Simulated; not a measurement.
# GeH₃S (doublet): B3LYP, wB97M-V over a scan of the distance Ge1–S2, cc-pVDZ

How well do these functionals follow the top wave-function level for GeH₃S (doublet) over a scan of the distance Ge1–S2?

Program: an electronic-structure code, Gaussian basis. Level of theory: cc-pVDZ, all electrons in the functionals. These are calculated values, not measurements.

To be run: B3LYP, wB97M-V, at 1.739 Å; 1.989 Å; 2.221 Å; 2.460 Å; 2.685 Å; 3.016 Å; 3.561 Å; 4.171 Å; 4.797 Å; 6.031 Å; 7.704 Å.

17 further runs of the same task are left out: 2 for a mislabelled method, 11 that didn't finish, 4 set aside as unsound or not needed.

## (1) The system

The geometry derives from a PBE0/def2-TZVP stationary point (not a proven minimum). One bond is set to the value named and the two fragments are kept rigid. No spin-orbit coupling is included. The filled d shell of Ge may be among the frozen orbitals whatever the setting's name suggests; the logs give the count.

5 atoms, charge 0, spin multiplicity 2.

Atoms are counted from 1 here; the program's logs count them from 0.

Bond lengths: Ge1–S2 2.221 Å, Ge1–H3 1.550 Å, Ge1–H4 1.545 Å, S2–H5 1.343 Å. Angles: S2–Ge1–H3 109.5°, S2–Ge1–H4 104.7°, H3–Ge1–H4 110.8°, Ge1–S2–H5 94.4°.

No dispersion term is added; wB97M-V holds VV10 nonlocal correlation. B3LYP takes the VWN-RPA correlation.

The geometry shown and the zero of energy belong to the point 2.221 Å. The yardstick, UCCSDT(Q), and other wave-function levels (R restricted, U unrestricted, valence and pair active spaces) come from earlier runs.

## (2) B3LYP, 1.739 Å

The input, in.yaml:

```yaml
crystal:
  periodic: [false, false, false]
  atoms:
    - {symbol: Ge, position_ang: [0.031498, 0.011664, 0.525518]}
    - {symbol: S, position_ang: [-0.033187, -0.060851, -1.210765]}
    - {symbol: H, position_ang: [-0.849263, 1.184561, 1.026862]}
    - {symbol: H, position_ang: [-0.541913, -1.344402, 0.995427]}
    - {symbol: H, position_ang: [0.176937, 1.255041, -1.377874]}
basis:
  gaussian: {orbitals: cc-pVDZ}
magnetization: {spin_polarized: true, initial_magnetization: 1}
hamiltonian: {xc: {name: B3LYP}}
```

On the command line:

```console
dft run in.yaml --threads 1 --pin off --events-out ev --progress --plain --max-ram 2393MiB
```

The program printed, shortened:

```text
Functional definition: B3LYP
  name "B3LYP"
  cite "Stephens, Devlin, Chabalowski & Frisch, J. Phys. Chem. 98, 11623 (1994) doi:10.1021/j100096a001"
  cite "Becke, Phys. Rev. A 38, 3098 (1988) doi:10.1103/PhysRevA.38.3098"
  cite "Lee, Yang & Parr, Phys. Rev. B 37, 785 (1988) doi:10.1103/PhysRevB.37.785"
  cite "Vosko, Wilk & Nusair, Can. J. Phys. 58, 1200 (1980) doi:10.1139/p80-159"
[...]
652 factors; integrals over basis functions are off by at most 1.4e-3 eV
[...]
mean field -67399.05449409 eV, -2476.8695679378 hartree, gradient 3.3e-5 eV, S^2 0.751807; 0 other end points of the search recorded, 0 dependent functions left out
reference -67399.05470551 eV, -2476.8695757076 hartree; 26, 25 occupied and 34, 35 virtual orbitals, 652 factors
Total energy: -67399.05470551 eV, -2476.8695757076 hartree
```

Run time: 3.2 s. Hardware: 1 thread of Arm Neoverse V1, shared host.

From the report: ⟨S²⟩ of the determinant 0.752 (pure doublet: 0.75).

## (3) B3LYP, 1.989 Å

The input, in.yaml:

```yaml
crystal:
  periodic: [false, false, false]
  atoms:
    - {symbol: Ge, position_ang: [0.034353, 0.014865, 0.602149]}
    - {symbol: S, position_ang: [-0.039632, -0.068075, -1.383744]}
    - {symbol: H, position_ang: [-0.846408, 1.187762, 1.103493]}
    - {symbol: H, position_ang: [-0.539058, -1.341201, 1.072058]}
    - {symbol: H, position_ang: [0.170492, 1.247817, -1.550853]}
basis:
  gaussian: {orbitals: cc-pVDZ}
magnetization: {spin_polarized: true, initial_magnetization: 1}
hamiltonian: {xc: {name: B3LYP}}
```

Launched as before.

The program printed, shortened:

```text
Functional definition: B3LYP
  name "B3LYP"
  cite "Stephens, Devlin, Chabalowski & Frisch, J. Phys. Chem. 98, 11623 (1994) doi:10.1021/j100096a001"
  cite "Becke, Phys. Rev. A 38, 3098 (1988) doi:10.1103/PhysRevA.38.3098"
  cite "Lee, Yang & Parr, Phys. Rev. B 37, 785 (1988) doi:10.1103/PhysRevB.37.785"
  cite "Vosko, Wilk & Nusair, Can. J. Phys. 58, 1200 (1980) doi:10.1139/p80-159"
[...]
651 factors; integrals over basis functions are off by at most 9.0e-4 eV
[...]
mean field -67402.21847663 eV, -2476.9858421517 hartree, gradient 8.7e-5 eV, S^2 0.751745; 0 other end points of the search recorded, 0 dependent functions left out
reference -67402.21868948 eV, -2476.9858499738 hartree; 26, 25 occupied and 34, 35 virtual orbitals, 651 factors
Total energy: -67402.21868948 eV, -2476.9858499738 hartree
```

It took 3.4 s on 1 thread of Arm Neoverse V1, shared host.

From the report: ⟨S²⟩ of the determinant 0.752 (pure doublet: 0.75).

## (4) B3LYP, 2.221 Å

The input, in.yaml:

```yaml
crystal:
  periodic: [false, false, false]
  atoms:
    - {symbol: Ge, position_ang: [0.037001, 0.017833, 0.673218]}
    - {symbol: S, position_ang: [-0.045608, -0.074775, -1.544169]}
    - {symbol: H, position_ang: [-0.843760, 1.190730, 1.174562]}
    - {symbol: H, position_ang: [-0.536410, -1.338233, 1.143127]}
    - {symbol: H, position_ang: [0.164516, 1.241117, -1.711278]}
basis:
  gaussian: {orbitals: cc-pVDZ}
magnetization: {spin_polarized: true, initial_magnetization: 1}
hamiltonian: {xc: {name: B3LYP}}
```

Launched as before.

The program printed, shortened:

```text
Functional definition: B3LYP
  name "B3LYP"
  cite "Stephens, Devlin, Chabalowski & Frisch, J. Phys. Chem. 98, 11623 (1994) doi:10.1021/j100096a001"
  cite "Becke, Phys. Rev. A 38, 3098 (1988) doi:10.1103/PhysRevA.38.3098"
  cite "Lee, Yang & Parr, Phys. Rev. B 37, 785 (1988) doi:10.1103/PhysRevB.37.785"
  cite "Vosko, Wilk & Nusair, Can. J. Phys. 58, 1200 (1980) doi:10.1139/p80-159"
[...]
651 factors; integrals over basis functions are off by at most 9.4e-4 eV
[...]
mean field -67402.89414269 eV, -2477.0106724213 hartree, gradient 3.6e-5 eV, S^2 0.751948; 0 other end points of the search recorded, 0 dependent functions left out
reference -67402.89435623 eV, -2477.0106802688 hartree; 26, 25 occupied and 34, 35 virtual orbitals, 651 factors
Total energy: -67402.89435623 eV, -2477.0106802688 hartree
```

Wall time 3.5 s (1 thread of Arm Neoverse V1, shared host).

From the report: ⟨S²⟩ of the determinant 0.752 (pure doublet: 0.75).

## (5) B3LYP, 2.460 Å

The input, in.yaml:

```yaml
crystal:
  periodic: [false, false, false]
  atoms:
    - {symbol: Ge, position_ang: [0.039732, 0.020894, 0.746521]}
    - {symbol: S, position_ang: [-0.051773, -0.081686, -1.709636]}
    - {symbol: H, position_ang: [-0.841029, 1.193791, 1.247865]}
    - {symbol: H, position_ang: [-0.533679, -1.335172, 1.216430]}
    - {symbol: H, position_ang: [0.158351, 1.234206, -1.876745]}
basis:
  gaussian: {orbitals: cc-pVDZ}
magnetization: {spin_polarized: true, initial_magnetization: 1}
hamiltonian: {xc: {name: B3LYP}}
```

Same command.

The program printed, shortened:

```text
Functional definition: B3LYP
  name "B3LYP"
  cite "Stephens, Devlin, Chabalowski & Frisch, J. Phys. Chem. 98, 11623 (1994) doi:10.1021/j100096a001"
  cite "Becke, Phys. Rev. A 38, 3098 (1988) doi:10.1103/PhysRevA.38.3098"
  cite "Lee, Yang & Parr, Phys. Rev. B 37, 785 (1988) doi:10.1103/PhysRevB.37.785"
  cite "Vosko, Wilk & Nusair, Can. J. Phys. 58, 1200 (1980) doi:10.1139/p80-159"
[...]
651 factors; integrals over basis functions are off by at most 9.6e-4 eV
[...]
mean field -67402.71655424 eV, -2477.0041461662 hartree, gradient 2.1e-5 eV, S^2 0.752817; 0 other end points of the search recorded, 0 dependent functions left out
reference -67402.71676883 eV, -2477.0041540520 hartree; 26, 25 occupied and 34, 35 virtual orbitals, 651 factors
Total energy: -67402.71676883 eV, -2477.0041540520 hartree
```

Run time: 3.5 s. Hardware: 1 thread of Arm Neoverse V1, shared host.

From the report: ⟨S²⟩ of the determinant 0.753 (pure doublet: 0.75).

From 2.221 Å: +4.1 kcal/mol.

## (6) B3LYP, 2.685 Å

The input, in.yaml:

```yaml
crystal:
  periodic: [false, false, false]
  atoms:
    - {symbol: Ge, position_ang: [0.042301, 0.023775, 0.815488]}
    - {symbol: S, position_ang: [-0.057573, -0.088188, -1.865317]}
    - {symbol: H, position_ang: [-0.838460, 1.196672, 1.316832]}
    - {symbol: H, position_ang: [-0.531110, -1.332291, 1.285397]}
    - {symbol: H, position_ang: [0.152551, 1.227704, -2.032426]}
basis:
  gaussian: {orbitals: cc-pVDZ}
magnetization: {spin_polarized: true, initial_magnetization: 1}
hamiltonian: {xc: {name: B3LYP}}
```

Launched as before.

The program printed, shortened:

```text
Functional definition: B3LYP
  name "B3LYP"
  cite "Stephens, Devlin, Chabalowski & Frisch, J. Phys. Chem. 98, 11623 (1994) doi:10.1021/j100096a001"
  cite "Becke, Phys. Rev. A 38, 3098 (1988) doi:10.1103/PhysRevA.38.3098"
  cite "Lee, Yang & Parr, Phys. Rev. B 37, 785 (1988) doi:10.1103/PhysRevB.37.785"
  cite "Vosko, Wilk & Nusair, Can. J. Phys. 58, 1200 (1980) doi:10.1139/p80-159"
[...]
651 factors; integrals over basis functions are off by at most 9.7e-4 eV
[...]
mean field -67402.26461330 eV, -2476.9875376431 hartree, gradient 5.5e-5 eV, S^2 0.755364; 0 other end points of the search recorded, 0 dependent functions left out
reference -67402.26482994 eV, -2476.9875456041 hartree; 26, 25 occupied and 34, 35 virtual orbitals, 651 factors
Total energy: -67402.26482994 eV, -2476.9875456041 hartree
```

It took 3.4 s on 1 thread of Arm Neoverse V1, shared host.

From the report: ⟨S²⟩ of the determinant 0.755 (pure doublet: 0.75).

From 2.221 Å: +14.5 kcal/mol.

## (7) B3LYP, 3.016 Å

The input, in.yaml:

```yaml
crystal:
  periodic: [false, false, false]
  atoms:
    - {symbol: Ge, position_ang: [0.046081, 0.028012, 0.916947]}
    - {symbol: S, position_ang: [-0.066105, -0.097753, -2.094341]}
    - {symbol: H, position_ang: [-0.834680, 1.200909, 1.418291]}
    - {symbol: H, position_ang: [-0.527330, -1.328054, 1.386856]}
    - {symbol: H, position_ang: [0.144019, 1.218139, -2.261450]}
basis:
  gaussian: {orbitals: cc-pVDZ}
magnetization: {spin_polarized: true, initial_magnetization: 1}
hamiltonian: {xc: {name: B3LYP}}
```

Same command.

The program printed, shortened:

```text
Functional definition: B3LYP
  name "B3LYP"
  cite "Stephens, Devlin, Chabalowski & Frisch, J. Phys. Chem. 98, 11623 (1994) doi:10.1021/j100096a001"
  cite "Becke, Phys. Rev. A 38, 3098 (1988) doi:10.1103/PhysRevA.38.3098"
  cite "Lee, Yang & Parr, Phys. Rev. B 37, 785 (1988) doi:10.1103/PhysRevB.37.785"
  cite "Vosko, Wilk & Nusair, Can. J. Phys. 58, 1200 (1980) doi:10.1139/p80-159"
[...]
651 factors; integrals over basis functions are off by at most 9.9e-4 eV
[...]
mean field -67401.53667249 eV, -2476.9607863116 hartree, gradient 5.4e-5 eV, S^2 0.770748; 4 other end points of the search recorded, 0 dependent functions left out
reference -67401.53689537 eV, -2476.9607945024 hartree; 26, 25 occupied and 34, 35 virtual orbitals, 651 factors
Total energy: -67401.53689537 eV, -2476.9607945024 hartree
```

It took 4.9 s on 1 thread of Arm Neoverse V1, shared host.

From the report: ⟨S²⟩ of the determinant 0.771 (pure doublet: 0.75).

From 2.221 Å: +31.3 kcal/mol.

## (8) B3LYP, 3.561 Å

The input, in.yaml:

```yaml
crystal:
  periodic: [false, false, false]
  atoms:
    - {symbol: Ge, position_ang: [0.052305, 0.034989, 1.084001]}
    - {symbol: S, position_ang: [-0.080154, -0.113502, -2.471435]}
    - {symbol: H, position_ang: [-0.828456, 1.207886, 1.585345]}
    - {symbol: H, position_ang: [-0.521106, -1.321077, 1.553910]}
    - {symbol: H, position_ang: [0.129970, 1.202390, -2.638544]}
basis:
  gaussian: {orbitals: cc-pVDZ}
magnetization: {spin_polarized: true, initial_magnetization: 1}
hamiltonian: {xc: {name: B3LYP}}
```

Launched as before.

The program printed, shortened:

```text
Functional definition: B3LYP
  name "B3LYP"
  cite "Stephens, Devlin, Chabalowski & Frisch, J. Phys. Chem. 98, 11623 (1994) doi:10.1021/j100096a001"
  cite "Becke, Phys. Rev. A 38, 3098 (1988) doi:10.1103/PhysRevA.38.3098"
  cite "Lee, Yang & Parr, Phys. Rev. B 37, 785 (1988) doi:10.1103/PhysRevB.37.785"
  cite "Vosko, Wilk & Nusair, Can. J. Phys. 58, 1200 (1980) doi:10.1139/p80-159"
[...]
652 factors; integrals over basis functions are off by at most 1.0e-3 eV
[...]
mean field -67400.74781948 eV, -2476.9317964981 hartree, gradient 1.6e-5 eV, S^2 0.828712; 4 other end points of the search recorded, 0 dependent functions left out
reference -67400.74805836 eV, -2476.9318052768 hartree; 26, 25 occupied and 34, 35 virtual orbitals, 652 factors
Total energy: -67400.74805836 eV, -2476.9318052768 hartree
```

Wall time 7 s (1 thread of Arm Neoverse V1, shared host).

From the report: ⟨S²⟩ of the determinant 0.829 (pure doublet: 0.75).

From 2.221 Å: +49.5 kcal/mol.

## (9) B3LYP, 4.171 Å

The input, in.yaml:

```yaml
crystal:
  periodic: [false, false, false]
  atoms:
    - {symbol: Ge, position_ang: [0.059270, 0.042798, 1.270980]}
    - {symbol: S, position_ang: [-0.095878, -0.131129, -2.893503]}
    - {symbol: H, position_ang: [-0.821491, 1.215695, 1.772324]}
    - {symbol: H, position_ang: [-0.514141, -1.313268, 1.740889]}
    - {symbol: H, position_ang: [0.114246, 1.184763, -3.060612]}
basis:
  gaussian: {orbitals: cc-pVDZ}
magnetization: {spin_polarized: true, initial_magnetization: 1}
hamiltonian: {xc: {name: B3LYP}}
```

Same command.

The program printed, shortened:

```text
Functional definition: B3LYP
  name "B3LYP"
  cite "Stephens, Devlin, Chabalowski & Frisch, J. Phys. Chem. 98, 11623 (1994) doi:10.1021/j100096a001"
  cite "Becke, Phys. Rev. A 38, 3098 (1988) doi:10.1103/PhysRevA.38.3098"
  cite "Lee, Yang & Parr, Phys. Rev. B 37, 785 (1988) doi:10.1103/PhysRevB.37.785"
  cite "Vosko, Wilk & Nusair, Can. J. Phys. 58, 1200 (1980) doi:10.1139/p80-159"
[...]
653 factors; integrals over basis functions are off by at most 1.0e-3 eV
[...]
mean field -67400.43564508 eV, -2476.9203243007 hartree, gradient 8.9e-6 eV, S^2 0.805421; 5 other end points of the search recorded, 0 dependent functions left out
reference -67400.43589750 eV, -2476.9203335770 hartree; 26, 25 occupied and 34, 35 virtual orbitals, 653 factors
Total energy: -67400.43589750 eV, -2476.9203335770 hartree
```

Wall time 9.5 s (1 thread of Arm Neoverse V1, shared host).

From the report: ⟨S²⟩ of the determinant 0.805 (pure doublet: 0.75).

From 2.221 Å: +56.7 kcal/mol.

## (10) B3LYP, 4.797 Å

The input, in.yaml:

```yaml
crystal:
  periodic: [false, false, false]
  atoms:
    - {symbol: Ge, position_ang: [0.066419, 0.050812, 1.462863]}
    - {symbol: S, position_ang: [-0.112014, -0.149219, -3.326642]}
    - {symbol: H, position_ang: [-0.814342, 1.223709, 1.964207]}
    - {symbol: H, position_ang: [-0.506992, -1.305254, 1.932772]}
    - {symbol: H, position_ang: [0.098110, 1.166673, -3.493751]}
basis:
  gaussian: {orbitals: cc-pVDZ}
magnetization: {spin_polarized: true, initial_magnetization: 1}
hamiltonian: {xc: {name: B3LYP}}
```

Same command.

The program printed, shortened:

```text
Functional definition: B3LYP
  name "B3LYP"
  cite "Stephens, Devlin, Chabalowski & Frisch, J. Phys. Chem. 98, 11623 (1994) doi:10.1021/j100096a001"
  cite "Becke, Phys. Rev. A 38, 3098 (1988) doi:10.1103/PhysRevA.38.3098"
  cite "Lee, Yang & Parr, Phys. Rev. B 37, 785 (1988) doi:10.1103/PhysRevB.37.785"
  cite "Vosko, Wilk & Nusair, Can. J. Phys. 58, 1200 (1980) doi:10.1139/p80-159"
[...]
653 factors; integrals over basis functions are off by at most 1.0e-3 eV
[...]
mean field -67400.34476195 eV, -2476.9169844073 hartree, gradient 5.9e-6 eV, S^2 0.763302; 4 other end points of the search recorded, 0 dependent functions left out
reference -67400.34502599 eV, -2476.9169941104 hartree; 26, 25 occupied and 34, 35 virtual orbitals, 653 factors
Total energy: -67400.34502599 eV, -2476.9169941104 hartree
```

Run time: 8 s. Hardware: 1 thread of Arm Neoverse V1, shared host.

From the report: ⟨S²⟩ of the determinant 0.763 (pure doublet: 0.75).

From 2.221 Å: +58.8 kcal/mol.

## (11) B3LYP, 6.031 Å

The input, in.yaml:

```yaml
crystal:
  periodic: [false, false, false]
  atoms:
    - {symbol: Ge, position_ang: [0.338543, -0.125949, 2.247802]}
    - {symbol: S, position_ang: [0.114209, -0.377437, -3.773775]}
    - {symbol: H, position_ang: [-0.542218, 1.046948, 2.749146]}
    - {symbol: H, position_ang: [-0.234868, -1.482015, 2.717711]}
    - {symbol: H, position_ang: [0.324333, 0.938455, -3.940884]}
basis:
  gaussian: {orbitals: cc-pVDZ}
magnetization: {spin_polarized: true, initial_magnetization: 1}
hamiltonian: {xc: {name: B3LYP}}
```

Same command.

The program printed, shortened:

```text
Functional definition: B3LYP
  name "B3LYP"
  cite "Stephens, Devlin, Chabalowski & Frisch, J. Phys. Chem. 98, 11623 (1994) doi:10.1021/j100096a001"
  cite "Becke, Phys. Rev. A 38, 3098 (1988) doi:10.1103/PhysRevA.38.3098"
  cite "Lee, Yang & Parr, Phys. Rev. B 37, 785 (1988) doi:10.1103/PhysRevB.37.785"
  cite "Vosko, Wilk & Nusair, Can. J. Phys. 58, 1200 (1980) doi:10.1139/p80-159"
[...]
651 factors; integrals over basis functions are off by at most 1.0e-3 eV
[...]
mean field -67400.31339414 eV, -2476.9158316615 hartree, gradient 8.5e-6 eV, S^2 0.752693; 6 other end points of the search recorded, 0 dependent functions left out
reference -67400.31368039 eV, -2476.9158421809 hartree; 26, 25 occupied and 34, 35 virtual orbitals, 651 factors
Total energy: -67400.31368039 eV, -2476.9158421809 hartree
```

Wall time 8 s (1 thread of Arm Neoverse V1, shared host).

From the report: ⟨S²⟩ of the determinant 0.753 (pure doublet: 0.75).

From 2.221 Å: +59.5 kcal/mol.

## (12) B3LYP, 7.704 Å

The input, in.yaml:

```yaml
crystal:
  periodic: [false, false, false]
  atoms:
    - {symbol: Ge, position_ang: [0.363436, -0.098044, 2.915956]}
    - {symbol: S, position_ang: [0.076871, -0.419295, -4.776007]}
    - {symbol: H, position_ang: [-0.517325, 1.074853, 3.417300]}
    - {symbol: H, position_ang: [-0.209975, -1.454110, 3.385865]}
    - {symbol: H, position_ang: [0.286995, 0.896597, -4.943116]}
basis:
  gaussian: {orbitals: cc-pVDZ}
magnetization: {spin_polarized: true, initial_magnetization: 1}
hamiltonian: {xc: {name: B3LYP}}
```

Same command.

The program printed, shortened:

```text
Functional definition: B3LYP
  name "B3LYP"
  cite "Stephens, Devlin, Chabalowski & Frisch, J. Phys. Chem. 98, 11623 (1994) doi:10.1021/j100096a001"
  cite "Becke, Phys. Rev. A 38, 3098 (1988) doi:10.1103/PhysRevA.38.3098"
  cite "Lee, Yang & Parr, Phys. Rev. B 37, 785 (1988) doi:10.1103/PhysRevB.37.785"
  cite "Vosko, Wilk & Nusair, Can. J. Phys. 58, 1200 (1980) doi:10.1139/p80-159"
[...]
651 factors; integrals over basis functions are off by at most 1.0e-3 eV
[...]
mean field -67400.30896632 eV, -2476.9156689418 hartree, gradient 2.5e-6 eV, S^2 0.752673; 4 other end points of the search recorded, 0 dependent functions left out
reference -67400.30928162 eV, -2476.9156805292 hartree; 26, 25 occupied and 34, 35 virtual orbitals, 651 factors
Total energy: -67400.30928162 eV, -2476.9156805292 hartree
```

It took 9 s on 1 thread of Arm Neoverse V1, shared host.

From the report: ⟨S²⟩ of the determinant 0.753 (pure doublet: 0.75).

From 2.221 Å: +59.6 kcal/mol.

## (13) wB97M-V, 1.739 Å

The input, in.yaml:

```yaml
crystal:
  periodic: [false, false, false]
  atoms:
    - {symbol: Ge, position_ang: [0.031498, 0.011664, 0.525518]}
    - {symbol: S, position_ang: [-0.033187, -0.060851, -1.210765]}
    - {symbol: H, position_ang: [-0.849263, 1.184561, 1.026862]}
    - {symbol: H, position_ang: [-0.541913, -1.344402, 0.995427]}
    - {symbol: H, position_ang: [0.176937, 1.255041, -1.377874]}
basis:
  gaussian: {orbitals: cc-pVDZ}
magnetization: {spin_polarized: true, initial_magnetization: 1}
hamiltonian: {xc: {name: wB97M-V}}
output: {orbitals: {seedname: orbitals}}
```

The command is unchanged.

The program printed, shortened:

```text
Functional definition: wB97M-V
  name "wB97M-V"
  cite "Mardirossian & Head-Gordon, J. Chem. Phys. 144, 214110 (2016) doi:10.1063/1.4952647"
  cite "Becke, J. Chem. Phys. 107, 8554 (1997) doi:10.1063/1.475007"
  cite "Vydrov & Van Voorhis, J. Chem. Phys. 133, 244103 (2010) doi:10.1063/1.3521275"
  # Of w^i u^j: cxij and so on, Table III.
[...]
  gx(w, u) = 1 - cx + cx01*u + cx10*w
[...]
652 factors; integrals over basis functions are off by at most 1.4e-3 eV
189 factors; integrals over basis functions are off by at most 6.9e-6 eV
[...]
mean field -67393.32261962 eV, -2476.6589254361 hartree, gradient 1.7e-5 eV, S^2 0.752055; 0 other end points of the search recorded, 0 dependent functions left out
reference -67393.32265223 eV, -2476.6589266348 hartree; 26, 25 occupied and 34, 35 virtual orbitals, 652 factors
Total energy: -67393.32265223 eV, -2476.6589266348 hartree
```

Run time: 14 s. Hardware: 1 thread of Arm Neoverse V1, shared host.

From the report: ⟨S²⟩ of the determinant 0.752 (pure doublet: 0.75).

(Part 1 of 3 ends here.)
